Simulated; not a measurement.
**CH6OSSi: a spread of methods and bases**

Aim: run CH6OSSi under a spread of inputs, and see what each costs and gives.

The runs use an electronic-structure code, Gaussian basis; the settings change from run to run.

### Step 1. The molecule

An earlier PBE0-D4 in a triple-zeta def2 set relaxation fixed the geometry.

SMILES `CS[SiH2]O`, 10 atoms, charge 0, spin multiplicity 1.

Atoms are counted from 1 here; the program's logs count them from 0.

Bond lengths: C1–S2 1.818 Å, C1–H5 1.089 Å, C1–H6 1.090 Å, C1–H7 1.089 Å, S2–Si3 2.119 Å, Si3–O4 1.646 Å, Si3–H8 1.485 Å, Si3–H9 1.481 Å, O4–H10 0.959 Å. Angles: S2–C1–H5 111.0°, S2–C1–H6 110.8°, S2–C1–H7 106.9°, H5–C1–H6 109.9°, H5–C1–H7 109.1°, H6–C1–H7 109.0°, C1–S2–Si3 99.7°, S2–Si3–O4 113.6°, S2–Si3–H8 104.0°, S2–Si3–H9 110.9°, O4–Si3–H8 112.4°, O4–Si3–H9 103.8°, H8–Si3–H9 112.2°, Si3–O4–H10 116.7°.

### Step 2. rPW86-PBE/aug-cc-pVTZ

This run has atoms shaken by 0.08 Å, D3(BJ) dispersion, the search for lower states set to full.

Input file in.yaml:

```yaml
crystal:
  periodic: [false, false, false]
  atoms:
    - {symbol: C, position_ang: [-1.294821, 0.330685, -1.055595]}
    - {symbol: S, position_ang: [-0.789825, -1.146123, 0.001360]}
    - {symbol: Si, position_ang: [0.576367, -0.185333, 1.083735]}
    - {symbol: O, position_ang: [2.085959, 0.549926, 0.280249]}
    - {symbol: H, position_ang: [-0.586708, 0.590414, -1.702628]}
    - {symbol: H, position_ang: [-1.769970, 0.840831, -0.420288]}
    - {symbol: H, position_ang: [-2.236293, -0.055398, -1.776091]}
    - {symbol: H, position_ang: [1.291051, -1.422760, 2.049376]}
    - {symbol: H, position_ang: [0.261412, 0.877070, 1.924560]}
    - {symbol: H, position_ang: [2.498277, -0.453451, -0.440095]}
basis:
  gaussian: {orbitals: aug-cc-pVTZ}
hamiltonian: {xc: {name: rPW86-PBE}, dispersion: d3bj}
scf: {lower_state_search: full}
output: {forces: true}
```

Started as:

```
$ dft run in.yaml --threads 2 --pin off --events-out ev --progress --plain --max-ram 4352MiB
```

The log of the run, cut to the lines that bear on the results:

```text
Functional definition: rPW86-PBE
  name "rPW86-PBE"
  cite "Murray, Lee & Langreth, J. Chem. Theory Comput. 5, 2754 (2009) doi:10.1021/ct900365q"
  cite "Perdew, Burke & Ernzerhof, Phys. Rev. Lett. 77, 3865 (1996) doi:10.1103/PhysRevLett.77.3865"
  parent pbe
[...]
1471 factors; their error is unknown
[...]
mean field -21919.59443274 eV, -805.5302377684 hartree, gradient 9.4e-6 eV, S^2 0.000000; 2 other end points of the search recorded, 0 dependent functions left out
[...]
reference -21919.59459608 eV, -805.5302437710 hartree; 25, 25 occupied and 305, 305 virtual orbitals, 1471 factors
Total energy: -21919.82980418 eV, -805.5388875093 hartree
Atom 0 at    -1.294821     0.330685    -1.055595 Å, force    -2.813824    -7.378286    -3.897961 eV/Å
Atom 1 at    -0.789825    -1.146123     0.001360 Å, force    -1.633905    -1.071423    -1.973678 eV/Å
Atom 2 at     0.576367    -0.185333     1.083735 Å, force     6.287534    -1.261195     1.256080 eV/Å
Atom 3 at     2.085959     0.549926     0.280249 Å, force    -0.566056    -5.074204    -2.317566 eV/Å
Atom 4 at    -0.586708     0.590414    -1.702628 Å, force     3.036604     1.736606    -2.017583 eV/Å
Atom 5 at    -1.769970     0.840831    -0.420288 Å, force    -2.909354     5.192053     4.511202 eV/Å
Atom 6 at    -2.236293    -0.055398    -1.776091 Å, force     2.312011     0.560595     1.631906 eV/Å
Atom 7 at     1.291051    -1.422760     2.049376 Å, force    -1.206651     1.481745    -1.177425 eV/Å
Atom 8 at     0.261412     0.877070     1.924560 Å, force    -0.859761     1.641051     1.034522 eV/Å
Atom 9 at     2.498277    -0.453451    -0.440095 Å, force    -1.646600     4.173058     2.950504 eV/Å
Dipole moment:    -0.431314    -0.004575    -0.360387 e Å
```

It took 31 s on 2 threads of Arm Neoverse V1, shared host; peak memory 0.73 GiB.

Largest force 8.806 eV/Å, dipole 2.70 D.

### Step 3. PBEsol/aug-pcseg-2

This run has unrestricted orbitals, atoms shaken by 0.03 Å, density fitting with cc-pVTZ-jkfit, D4 dispersion, the search for lower states set to full.

Input file in.yaml:

```yaml
crystal:
  periodic: [false, false, false]
  atoms:
    - {symbol: C, position_ang: [-1.306135, 0.239254, -1.020671]}
    - {symbol: S, position_ang: [-0.704226, -1.204797, -0.099402]}
    - {symbol: Si, position_ang: [0.786161, -0.283973, 1.086714]}
    - {symbol: O, position_ang: [2.033106, 0.328301, 0.180971]}
    - {symbol: H, position_ang: [-0.456316, 0.650412, -1.620682]}
    - {symbol: H, position_ang: [-1.741809, 0.985230, -0.386465]}
    - {symbol: H, position_ang: [-2.160087, -0.156512, -1.686063]}
    - {symbol: H, position_ang: [1.191370, -1.362375, 2.003123]}
    - {symbol: H, position_ang: [0.212872, 0.869403, 1.814000]}
    - {symbol: H, position_ang: [2.460048, -0.283350, -0.326802]}
basis:
  gaussian: {orbitals: aug-pcseg-2, fitting: {mean_field: cc-pVTZ-jkfit}}
magnetization: {spin_polarized: true, initial_magnetization: 0}
hamiltonian: {xc: {name: PBEsol}, dispersion: d4}
scf: {lower_state_search: full}
output: {forces: true}
```

The command is unchanged.

The log of the run, cut to the lines that bear on the results:

```text
Functional definition: PBEsol
  name "PBEsol"
  cite "Perdew et al., Phys. Rev. Lett. 100, 136406 (2008) doi:10.1103/PhysRevLett.100.136406"
  cite "Perdew, Burke & Ernzerhof, Phys. Rev. Lett. 77, 3865 (1996) doi:10.1103/PhysRevLett.77.3865"
  parent pbesol
[...]
580 factors; integrals over basis functions are off by at most 9.0e-1 eV
[...]
mean field -21842.79303405 eV, -802.7078384244 hartree, gradient 1.4e-5 eV, S^2 0.000000; 0 other end points of the search recorded, 0 dependent functions left out
[...]
reference -21842.79310605 eV, -802.7078410703 hartree; 25, 25 occupied and 305, 305 virtual orbitals, 580 factors
Total energy: -21842.86358587 eV, -802.7104311561 hartree
Atom 0 at    -1.306135     0.239254    -1.020671 Å, force    -0.295928    -1.002028    -1.646304 eV/Å
Atom 1 at    -0.704226    -1.204797    -0.099402 Å, force    -0.152019    -0.216944     0.132785 eV/Å
Atom 2 at     0.786161    -0.283973     1.086714 Å, force    -0.152436     0.141964    -0.326662 eV/Å
Atom 3 at     2.033106     0.328301     0.180971 Å, force    -2.048585     2.800834     2.530048 eV/Å
Atom 4 at    -0.456316     0.650412    -1.620682 Å, force    -0.717133    -0.095140     0.141941 eV/Å
Atom 5 at    -1.741809     0.985230    -0.386465 Å, force    -0.208093     0.675329     0.681758 eV/Å
Atom 6 at    -2.160087    -0.156512    -1.686063 Å, force     1.241337     0.549660     0.593499 eV/Å
Atom 7 at     1.191370    -1.362375     2.003123 Å, force     0.211127    -0.312258     0.280068 eV/Å
Atom 8 at     0.212872     0.869403     1.814000 Å, force     0.005905     0.261666     0.088171 eV/Å
Atom 9 at     2.460048    -0.283350    -0.326802 Å, force     2.115825    -2.803083    -2.475303 eV/Å
Dipole moment:     0.001739     0.061217    -0.183364 e Å
```

It took 13 s on 2 threads of Arm Neoverse V1, shared host; peak memory 0.87 GiB.

Largest force 4.297 eV/Å, dipole 0.93 D, ⟨S²⟩ 0.000.

### Step 4. B3LYP5/6-31G*

This run has a point charge of 0.50 e beside it.

Input file in.yaml:

```yaml
crystal:
  periodic: [false, false, false]
  atoms:
    - {symbol: C, position_ang: [-1.337787, 0.239691, -1.025440]}
    - {symbol: S, position_ang: [-0.766757, -1.193047, -0.062156]}
    - {symbol: Si, position_ang: [0.745344, -0.265425, 1.096705]}
    - {symbol: O, position_ang: [1.995865, 0.321789, 0.201153]}
    - {symbol: H, position_ang: [-0.527283, 0.659985, -1.619197]}
    - {symbol: H, position_ang: [-1.753316, 1.004902, -0.370050]}
    - {symbol: H, position_ang: [-2.119817, -0.118827, -1.693827]}
    - {symbol: H, position_ang: [1.175007, -1.325645, 2.044031]}
    - {symbol: H, position_ang: [0.218718, 0.929464, 1.795495]}
    - {symbol: H, position_ang: [2.453026, -0.303987, -0.363814]}
basis:
  gaussian: {orbitals: "6-31G*", point_charges: [{charge: 0.50, position_ang: [6.710, -0.859, 0.565]}]}
hamiltonian: {xc: {name: B3LYP5}}
output: {forces: true}
```

Launched as before.

The log of the run, cut to the lines that bear on the results:

```text
Functional definition: B3LYP5
  name "B3LYP5"
  cite "Stephens, Devlin, Chabalowski & Frisch, J. Phys. Chem. 98, 11623 (1994) doi:10.1021/j100096a001"
  cite "Becke, Phys. Rev. A 38, 3098 (1988) doi:10.1103/PhysRevA.38.3098"
  cite "Lee, Yang & Parr, Phys. Rev. B 37, 785 (1988) doi:10.1103/PhysRevB.37.785"
  cite "Vosko, Wilk & Nusair, Can. J. Phys. 58, 1200 (1980) doi:10.1139/p80-159"
[...]
794 factors; integrals over basis functions are off by at most 8.0e-4 eV
[...]
mean field -21891.38348765 eV, -804.4935046585 hartree, gradient 2.1e-5 eV, S^2 0.000000; 0 other end points of the search recorded, 0 dependent functions left out
[...]
reference -21891.38371595 eV, -804.4935130482 hartree; 25, 25 occupied and 55, 55 virtual orbitals, 794 factors
Total energy: -21891.38371595 eV, -804.4935130482 hartree
Atom 0 at    -1.337787     0.239691    -1.025440 Å, force    -0.161478     0.272926    -0.226654 eV/Å
Atom 1 at    -0.766757    -1.193047    -0.062156 Å, force    -0.013958    -0.602346     0.153116 eV/Å
Atom 2 at     0.745344    -0.265425     1.096705 Å, force    -0.475147    -0.129795     0.528943 eV/Å
Atom 3 at     1.995865     0.321789     0.201153 Å, force     0.562446     0.589374    -0.096258 eV/Å
Atom 4 at    -0.527283     0.659985    -1.619197 Å, force     0.045199     0.081683    -0.085906 eV/Å
Atom 5 at    -1.753316     1.004902    -0.370050 Å, force    -0.058553     0.108175     0.025987 eV/Å
Atom 6 at    -2.119817    -0.118827    -1.693827 Å, force    -0.078011     0.008043    -0.075016 eV/Å
Atom 7 at     1.175007    -1.325645     2.044031 Å, force     0.039186    -0.038533     0.048690 eV/Å
Atom 8 at     0.218718     0.929464     1.795495 Å, force     0.040012     0.006928     0.018806 eV/Å
Atom 9 at     2.453026    -0.303987    -0.363814 Å, force     0.088337    -0.310051    -0.308910 eV/Å
Dipole moment:    -0.023080     0.070606    -0.227130 e Å
```

Wall time 1.9 s (2 threads of Arm Neoverse V1, shared host).

Largest force 0.820 eV/Å, dipole 1.15 D.

### Step 5. BHLYP/def2-TZVP

Set apart from the defaults: charge -1, multiplicity 2, atoms shaken by 0.03 Å, relativity set to none.

Input file in.yaml:

```yaml
crystal:
  periodic: [false, false, false]
  atoms:
    - {symbol: C, position_ang: [-1.319146, 0.276637, -1.027471]}
    - {symbol: S, position_ang: [-0.753751, -1.180702, -0.057614]}
    - {symbol: Si, position_ang: [0.765714, -0.305625, 1.109216]}
    - {symbol: O, position_ang: [1.996924, 0.323353, 0.205292]}
    - {symbol: H, position_ang: [-0.533137, 0.701102, -1.632903]}
    - {symbol: H, position_ang: [-1.754897, 0.960115, -0.390975]}
    - {symbol: H, position_ang: [-2.139526, -0.154756, -1.774350]}
    - {symbol: H, position_ang: [1.212046, -1.325901, 2.103228]}
    - {symbol: H, position_ang: [0.283042, 0.916207, 1.878121]}
    - {symbol: H, position_ang: [2.431901, -0.287770, -0.346844]}
basis:
  gaussian: {orbitals: def2-TZVP}
total_charge: -1
magnetization: {spin_polarized: true, initial_magnetization: 1}
hamiltonian: {xc: {name: BHLYP}, pseudopotentials: {relativity: none}}
```

Launched as before.

The log of the run:

```text
Functional definition: BHLYP
  name "BHLYP"
  cite "Becke, J. Chem. Phys. 98, 1372 (1993) doi:10.1063/1.464304"
  cite "Becke, Phys. Rev. A 38, 3098 (1988) doi:10.1103/PhysRevA.38.3098"
  cite "Lee, Yang & Parr, Phys. Rev. B 37, 785 (1988) doi:10.1103/PhysRevB.37.785"
  parameter a = 0.5
  exchange = (1 - a)*b88_x + a*exact_x
  correlation = lyp_c
1234 factors; their error is unknown
mean field evaluation 1: about -21891.8367 eV, gradient 2.5e1 eV
mean field evaluation 2: about -21891.7158 eV, gradient 2.7e1 eV
mean field evaluation 4: about -21894.5557 eV, gradient 8.7e-1 eV
mean field evaluation 8: about -21894.5809 eV, gradient 2.8e-1 eV
mean field evaluation 16: about -21894.7302 eV, gradient 1.1e-2 eV
mean field evaluation 32: about -21894.7302 eV, gradient 5.1e-5 eV
mean field -21894.73024427 eV, -804.6164956959 hartree, gradient 2.3e-5 eV, S^2 0.752814; 4 other end points of the search recorded, 0 dependent functions left out
reference -21894.73045471 eV, -804.6165034291 hartree; 26, 25 occupied and 146, 147 virtual orbitals, 1234 factors
Total energy: -21894.73045471 eV, -804.6165034291 hartree
```

Run time: 14 s. Hardware: 2 threads of Arm Neoverse V1, shared host; peak memory 0.53 GiB.

⟨S²⟩ 0.753.

[end of part 1 of 2]
